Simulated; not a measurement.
# SiAs (quartet): correlated methods under varied settings

What do other methods and options give for SiAs (quartet) at this geometry, and how long do they take?

Program: an electronic-structure code, Gaussian basis. Level of theory: the settings change from run to run. These are calculated values, not measurements.

19 further runs of the same task are left out: 6 that didn't finish, 13 set aside as unsound or not needed. Runs told in other sessions of the task aren't counted.

## 1. The geometry

The geometry is a PBE0/def2-TZVP stationary point (not a proven minimum). No spin-orbit coupling is included. The filled d shell of As may be among the frozen orbitals whatever the setting's name suggests.

2 atoms, charge 0, spin multiplicity 4.

Atoms are counted from 1 here; the program's logs count them from 0.

Bond lengths: Si1–As2 2.454 Å.

## 2. CASSCF(3,10)/cc-pVDZ

Input file in.yaml:

```yaml
crystal:
  periodic: [false, false, false]
  atoms:
    - {symbol: Si, position_ang: [0.000000, 0.000000, 0.000000]}
    - {symbol: As, position_ang: [0.000000, 0.000000, 2.453600]}
basis:
  gaussian: {orbitals: cc-pVDZ}
magnetization: {spin_polarized: false, initial_magnetization: 3}
correlation: {active_space: {window: {electrons: 3, orbitals: 10}}}
accuracy: high
output: {forces: true}
```

The run is started by

```console
dft run in.yaml --threads 1 --pin off --events-out ev --progress --plain --max-ram 2393MiB
```

What it wrote:

```text
Functional definition: HF
  name "HF"
  cite "Fock, Z. Phys. 61, 126 (1930) doi:10.1007/BF01340294"
  parent pbe
  exchange = exact_x
  correlation = 0
829 factors; integrals over basis functions are off by at most 4.5e-9 eV
mean field evaluation 1: about -68654.4206 eV, gradient 5.7e0 eV
mean field evaluation 2: about -68654.5046 eV, gradient 6.1e0 eV
mean field evaluation 4: about -68654.9284 eV, gradient 8.7e-1 eV
mean field evaluation 8: about -68654.9436 eV, gradient 1.0e-1 eV
mean field evaluation 16: about -68654.9439 eV, gradient 2.1e-8 eV
mean field evaluation 32: about -68654.9439 eV, gradient 2.7e-8 eV
mean field evaluation 64: about -68654.4381 eV, gradient 1.3e0 eV
mean field evaluation 96: about -68654.0472 eV, gradient 2.2e-3 eV
mean field -68654.94385632 eV, -2523.0226507273 hartree, gradient 5.8e-8 eV, S^2 3.750000; 11 other end points of the search recorded, 0 dependent functions left out
reference -68654.94385632 eV, -2523.0226507273 hartree; 25, 22 occupied and 20, 23 virtual orbitals, 829 factors
state -68655.11733508 eV, -2523.0290259544 hartree
the calculation of the forces begins
Total energy: -68655.11733508 eV, -2523.0290259544 hartree
Atom 0 at     0.000000     0.000000     0.000000 Å, force    -0.000000    -0.000000    -0.208006 eV/Å
Atom 1 at     0.000000     0.000000     2.453600 Å, force     0.000000     0.000000     0.208006 eV/Å
Dipole moment:     0.000000     0.000000    -0.068940 e Å
```

Wall time 30 s (1 thread of Arm Neoverse V1, shared host).

From the report: 120 determinants; active occupations 1.00, 1.00, 0.99, 0.00, 0.00, 0.00, 0.00, 0.00, 0.00, 0.00.

## 3. NEVPT2(3,10)/cc-pVDZ

in.yaml: that of step 2 with these lines changed.

```diff
@@ -8,4 +8,4 @@
 magnetization: {spin_polarized: false, initial_magnetization: 3}
-correlation: {active_space: {window: {electrons: 3, orbitals: 10}}}
-accuracy: high
+correlation: {method: sc_nevpt2, electrons: outside_noble_gas, active_space: {window: {electrons: 3, orbitals: 10}}}
+scf: {lower_state_search: off}
 output: {forces: true}
```

Launched as before.

What it wrote:

```text
Functional definition: HF
  name "HF"
  cite "Fock, Z. Phys. 61, 126 (1930) doi:10.1007/BF01340294"
  parent pbe
  exchange = exact_x
  correlation = 0
these checks for a lower state are left out or cut short: stability, starts, cluster_reference, orbital_swaps, neighbouring_geometries, increment
514 factors; integrals over basis functions are off by at most 1.2e-3 eV
mean field evaluation 1: about -68654.5190 eV, gradient 5.8e0 eV
mean field evaluation 2: about -68654.5206 eV, gradient 5.8e0 eV
mean field evaluation 4: about -68654.9297 eV, gradient 8.5e-1 eV
mean field evaluation 8: about -68654.9438 eV, gradient 5.3e-4 eV
mean field -68654.94380980 eV, -2523.0226490177 hartree, gradient 2.8e-6 eV, S^2 3.750000; 0 other end points of the search recorded, 0 dependent functions left out
reference -68654.94380980 eV, -2523.0226490177 hartree; 25, 22 occupied and 20, 23 virtual orbitals, 514 factors
state -68655.11729237 eV, -2523.0290243847 hartree
state -68655.11729237 eV, -2523.0290243847 hartree; corrected -68658.47908932 eV, -2523.1525681439 hartree
the calculation of the forces begins
Total energy: -68658.47908932 eV, -2523.1525681439 hartree
Atom 0 at     0.000000     0.000000     0.000000 Å, force     0.000000    -0.000000    -0.205676 eV/Å
Atom 1 at     0.000000     0.000000     2.453600 Å, force    -0.000000     0.000000     0.205676 eV/Å
Dipole moment:    -0.000000     0.000000     0.001220 e Å
Checks for a lower state left out: stability, starts, cluster_reference, orbital_swaps, neighbouring_geometries, increment
```

Wall time 6 s (1 thread of Arm Neoverse V1, shared host).

From the report: 64 determinants; active occupations 1.00, 1.00, 0.99, 0.00, 0.00, 0.00, 0.00, 0.00, 0.00, 0.00.

## 4. CCSDT on UHF/cc-pVDZ

Input file in.yaml:

```yaml
crystal:
  periodic: [false, false, false]
  atoms:
    - {symbol: Si, position_ang: [0.000000, 0.000000, 0.000000]}
    - {symbol: As, position_ang: [0.000000, 0.000000, 2.453600]}
basis:
  gaussian: {orbitals: cc-pVDZ}
magnetization: {spin_polarized: true, initial_magnetization: 3}
correlation: {method: ccsdt, electrons: valence}
```

Same command.

What it wrote:

```text
Functional definition: HF
  name "HF"
  cite "Fock, Z. Phys. 61, 126 (1930) doi:10.1007/BF01340294"
  parent pbe
  exchange = exact_x
  correlation = 0
850 factors; integrals over basis functions are off by at most 1.5e-7 eV
mean field evaluation 1: about -68654.5263 eV, gradient 5.8e0 eV
mean field evaluation 2: about -68654.6057 eV, gradient 6.0e0 eV
mean field evaluation 4: about -68655.1541 eV, gradient 8.1e-1 eV
mean field evaluation 8: about -68655.1792 eV, gradient 5.1e-2 eV
mean field evaluation 16: about -68654.5262 eV, gradient 5.8e0 eV
mean field evaluation 32: about -68655.1793 eV, gradient 1.6e-4 eV
mean field evaluation 64: about -68654.4489 eV, gradient 6.8e-1 eV
mean field evaluation 96: about -68655.1745 eV, gradient 9.5e-2 eV
mean field evaluation 128: about -68655.1704 eV, gradient 7.4e-1 eV
mean field evaluation 160: about -68654.4833 eV, gradient 2.5e-6 eV
mean field evaluation 192: about -68654.3912 eV, gradient 5.3e-1 eV
mean field evaluation 224: about -68654.0153 eV, gradient 3.8e0 eV
mean field evaluation 256: about -68653.7737 eV, gradient 1.4e-1 eV
mean field evaluation 288: about -68653.7775 eV, gradient 6.2e-4 eV
mean field evaluation 320: about -68651.7959 eV, gradient 1.0e-2 eV
mean field evaluation 352: about -68649.5070 eV, gradient 1.5e1 eV
mean field evaluation 384: about -68650.2539 eV, gradient 9.8e0 eV
mean field evaluation 416: about -68654.2551 eV, gradient 6.7e-4 eV
mean field evaluation 448: about -68653.7775 eV, gradient 4.4e-3 eV
mean field evaluation 480: about -68653.3072 eV, gradient 5.9e-3 eV
mean field evaluation 512: about -68650.8258 eV, gradient 1.0e1 eV
mean field evaluation 544: about -68652.0749 eV, gradient 5.0e0 eV
mean field evaluation 576: about -68650.3461 eV, gradient 9.8e0 eV
mean field evaluation 608: about -68654.2551 eV, gradient 2.8e-4 eV
mean field evaluation 640: about -68655.0011 eV, gradient 2.9e0 eV
mean field evaluation 672: about -68653.7634 eV, gradient 3.6e-1 eV
mean field evaluation 704: about -68654.4769 eV, gradient 2.3e-1 eV
mean field evaluation 736: about -68653.9934 eV, gradient 4.0e0 eV
mean field evaluation 768: about -68654.4006 eV, gradient 8.7e-3 eV
mean field evaluation 800: about -68654.4005 eV, gradient 3.2e-2 eV
mean field evaluation 832: about -68651.4034 eV, gradient 9.1e-4 eV
mean field evaluation 864: about -68653.7713 eV, gradient 2.9e-1 eV
mean field evaluation 896: about -68652.7598 eV, gradient 5.0e0 eV
mean field evaluation 928: about -68653.3704 eV, gradient 8.8e-1 eV
mean field -68655.17934600 eV, -2523.0313048135 hartree, gradient 3.3e-6 eV, S^2 3.787122; 20 other end points of the search recorded, 0 dependent functions left out
determinant -68655.17934600 eV, -2523.0313048135 hartree, with singles and doubles -68659.77688733 eV, -2523.2002613412 hartree
determinant -68654.48333602 eV, -2523.0057269186 hartree, with singles and doubles -68659.24037359 eV, -2523.1805448247 hartree
determinant -68654.40063017 eV, -2523.0026875345 hartree, with singles and doubles -68659.17482908 eV, -2523.1781361085 hartree
determinant -68654.25512779 eV, -2522.9973404207 hartree, with singles and doubles -68659.27070909 eV, -2523.1816596337 hartree
determinant -68653.77747757 eV, -2522.9797870989 hartree, with singles and doubles -68658.73767135 eV, -2523.1620708583 hartree
determinant -68653.30715602 eV, -2522.9625031008 hartree, with singles and doubles -68657.56292740 eV, -2523.1188998143 hartree
determinant -68651.79591133 eV, -2522.9069658827 hartree, with singles and doubles -68657.12467297 eV, -2523.1027942612 hartree
determinant -68651.71455313 eV, -2522.9039760242 hartree, with singles and doubles -68657.06068307 eV, -2523.1004426755 hartree
determinant -68655.17934600 eV, -2523.0313048135 hartree, with singles and doubles -68659.77639241 eV, -2523.2002431531 hartree
determinant -68654.48333602 eV, -2523.0057269186 hartree, with singles and doubles -68659.27237005 eV, -2523.1817206729 hartree
determinant -68654.25512779 eV, -2522.9973404207 hartree, with singles and doubles -68659.27987328 eV, -2523.1819964115 hartree
14 core orbitals not correlated: weight in the atoms' cores, before any rotation towards them, 1.000 or more for the frozen orbitals, at most 0.000 for the correlated occupied ones
reference -68655.17934600 eV, -2523.0313048135 hartree; 11, 8 occupied and 20, 23 virtual orbitals, 850 factors
second order -3.69781541 eV of doubles, -0.00000000 eV of singles
cycle   1  -4.28141052 eV  change   -5.8e-1 eV  update   8.6e-2
cycle   2  -4.68631356 eV  change   -4.0e-1 eV  update   4.1e-2
cycle   3  -4.77204577 eV  change   -8.6e-2 eV  update   2.2e-2
cycle   4  -4.77214968 eV  change   -1.0e-4 eV  update   1.0e-2
cycle   5  -4.78120370 eV  change   -9.1e-3 eV  update   5.7e-3
cycle   6  -4.78237267 eV  change   -1.2e-3 eV  update   3.4e-3
cycle   7  -4.78222877 eV  change    1.4e-4 eV  update   1.7e-3
cycle   8  -4.78376197 eV  change   -1.5e-3 eV  update   9.4e-4
cycle   9  -4.78416435 eV  change   -4.0e-4 eV  update   5.3e-4
cycle  10  -4.78385104 eV  change    3.1e-4 eV  update   2.7e-4
cycle  11  -4.78399641 eV  change   -1.5e-4 eV  update   1.2e-4
cycle  12  -4.78407049 eV  change   -7.4e-5 eV  update   5.5e-5
cycle  13  -4.78413959 eV  change   -6.9e-5 eV  update   2.4e-5
cycle  14  -4.78414411 eV  change   -4.5e-6 eV  update   1.3e-5
cycle  15  -4.78413509 eV  change    9.0e-6 eV  update   7.5e-6
cycle  16  -4.78413073 eV  change    4.4e-6 eV  update   3.9e-6
cycle  17  -4.78413080 eV  change   -7.1e-8 eV  update   2.4e-6
cycle  18  -4.78413260 eV  change   -1.8e-6 eV  update   1.4e-6
cycle  19  -4.78413353 eV  change   -9.3e-7 eV  update   6.6e-7
Total energy: -68659.96347953 eV, -2523.2071184779 hartree
```

Wall time 38 s (1 thread of Arm Neoverse V1, shared host); peak memory 0.26 GiB.

From the report: ⟨S²⟩ of the determinant 3.787 (pure quartet: 3.75); correlation -4.7841 eV; T1 0.017; largest double amplitude 0.10.

## 5. CISD/cc-pVTZ

Input file in.yaml:

```yaml
crystal:
  periodic: [false, false, false]
  atoms:
    - {symbol: Si, position_ang: [0.000000, 0.000000, 0.000000]}
    - {symbol: As, position_ang: [0.000000, 0.000000, 2.453600]}
basis:
  gaussian: {orbitals: cc-pVTZ}
magnetization: {spin_polarized: false, initial_magnetization: 3}
correlation: {active_space: {ras: {orbitals: [3, 3, 52], electrons: 9, max_holes: 2, max_particles: 2}, fixed_orbitals: true}}
scf: {lower_state_search: full}
output: {forces: true}
```

Same command.

What it wrote:

```text
Functional definition: HF
  name "HF"
  cite "Fock, Z. Phys. 61, 126 (1930) doi:10.1007/BF01340294"
  parent pbe
  exchange = exact_x
  correlation = 0
495 factors; integrals over basis functions are off by at most 8.3e-4 eV
mean field evaluation 1: about -68656.5632 eV, gradient 6.2e0 eV
mean field evaluation 2: about -68656.6070 eV, gradient 6.4e0 eV
mean field evaluation 4: about -68657.0896 eV, gradient 1.2e0 eV
mean field evaluation 8: about -68657.1062 eV, gradient 1.6e-1 eV
mean field evaluation 16: about -68656.3669 eV, gradient 6.2e0 eV
mean field evaluation 32: about -68656.2577 eV, gradient 1.6e-3 eV
mean field evaluation 64: about -68656.2577 eV, gradient 5.3e-7 eV
mean field evaluation 96: about -68656.9901 eV, gradient 1.6e0 eV
mean field evaluation 128: about -68657.1038 eV, gradient 5.8e-1 eV
mean field evaluation 160: about -68631.0334 eV, gradient 2.6e1 eV
mean field evaluation 192: about -68656.6114 eV, gradient 2.8e0 eV
mean field evaluation 224: about -68657.1067 eV, gradient 2.8e-6 eV
mean field -68657.10674124 eV, -2523.1021352823 hartree, gradient 2.7e-6 eV, S^2 3.750000; 17 other end points of the search recorded, 0 dependent functions left out
reference -68657.10674124 eV, -2523.1021352823 hartree; 25, 22 occupied and 52, 55 virtual orbitals, 495 factors
state -68662.13189372 eV, -2523.2868062295 hartree
the calculation of the forces begins
Total energy: -68662.13189372 eV, -2523.2868062295 hartree
Atom 0 at     0.000000     0.000000     0.000000 Å, force    -0.000000     0.000000    -0.111596 eV/Å
Atom 1 at     0.000000     0.000000     2.453600 Å, force     0.000000    -0.000000     0.111596 eV/Å
Dipole moment:     0.000000    -0.000000    -0.026452 e Å
```

It took 22 s on 1 thread of Arm Neoverse V1, shared host; peak memory 0.47 GiB.

From the report: 84,068 determinants.

## 6. The runs in one table

Where basis and cores are those of an earlier UCCSDT(Q)/cc-pVDZ run (-68659.5389 eV), and the records show the same count of frozen orbitals and kind of state, the miss against it is given; a blank cell means that this couldn't be shown.

| level | correlated | functions | energy (eV) | from UCCSDT(Q) (meV) | time |
| --- | --- | --- | --- | --- | --- |
| CASSCF(3,10)/cc-pVDZ |  | 45 | -68655.1173 | 4421.5 | 30 s |
| NEVPT2(3,10)/cc-pVDZ | outside noble gas | 45 | -68658.4791 | 1059.8 | 6 s |
| CCSDT on UHF/cc-pVDZ | valence | 45 | -68659.9635 |  | 38 s |
| CISD/cc-pVTZ | outside noble gas | 77 | -68662.1319 |  | 22 s |

## 7. Outcome

| quantity | value |
| --- | --- |
| runs | 4 |
| quickest | NEVPT2(3,10)/cc-pVDZ, 6 s |
| slowest | CCSDT on UHF/cc-pVDZ, 38 s |

What this shows: Total energies in different bases, with other cores or another treatment of relativity can't be set against each other. «valence» and «outside noble gas» are the program's key words; the logs give how many orbitals each freezes, and for Ga to Kr the 3d shell needn't follow the word's plain sense. CCSDT on UHF/cc-pVDZ took 6 times as long as NEVPT2(3,10)/cc-pVDZ; the jobs differ in more than the method. Hartree-Fock, CASSCF and CASCI lack dynamic correlation by design.
